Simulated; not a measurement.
**PdPtAu under changes of volume**

One of the cells (16.376 Å³/atom); the others are scaled copies at fixed shape and fractional positions:

```
Au Pt Pd
1.0
     2.84952    0.00000    0.00000
    -1.42476    2.46775    0.00000
     0.00000    0.00000    6.98638
Au Pt Pd
1 1 1
Cartesian
  0.0000 1.6452 0.0206
  1.4248 0.8226 4.6047
  0.0000 0.0000 2.3611
```

The cell comes from a database or a generator and needn't be the stable form of this composition.

* Program: an electronic-structure code
* Functional: LDA
* Potentials or basis: built-in PAW
* Cutoff: 420 eV (not typed: the program's choice for these potentials)
* k mesh: 11 × 11 × 4
* Occupations: fermi-dirac, width 0.05 eV
* Spin: no spin polarisation

```csv
volume (Å³/atom),energy over the lowest point (meV/atom),pressure (GPa),largest force (eV/Å)
15.393,0.00,-4.2,0.179
15.721,13.23,-8.5,0.139
16.048,34.68,-12.2,0.101
16.376,63.23,-15.5,0.067
16.703,97.89,-18.2,0.035
17.031,?,?,?
17.358,182.22,-22.7,0.067
```

Problem. What does the run at 17.031 Å³/atom give?

Solution. Energy over the lowest point 137.80 meV/atom; pressure -20.6 GPa; largest force 0.040 eV/Å.

Worked out: A Birch-Murnaghan fit of order 3 (a polynomial in V^(-2/3)) to the other rows has its minimum at 15.11 Å³/atom, just outside them, with B0 = V·E''(V) = 243 GPa and B' = 5.7 at fixed shape and positions, which overstates the stiffness. It gives 137.86 meV/atom at 17.031 Å³/atom, against the run's 137.80, and -dE/dV = -20.7 GPa, against -20.6.

Energies are extrapolated to zero smearing.

Caveats: the PAW data sets come from PBE, with cores solved anew for the run's functional, which leaves a small shift of forces and pressure.

Time and hardware: 7 timed runs behind this (LDA single point; inputs of 3 atoms) took 2.5 to 3.5 s of wall time each (median 2.6 s), on 2 threads of Intel Xeon 6975P-C (Granite Rapids). Launch command: `dft run input.yaml --threads 2 --pin off --max-ram 5632MiB --backend cpu --events-out ev --progress --plain --runs-dir out`. The hosts were shared, and the program was a development build.
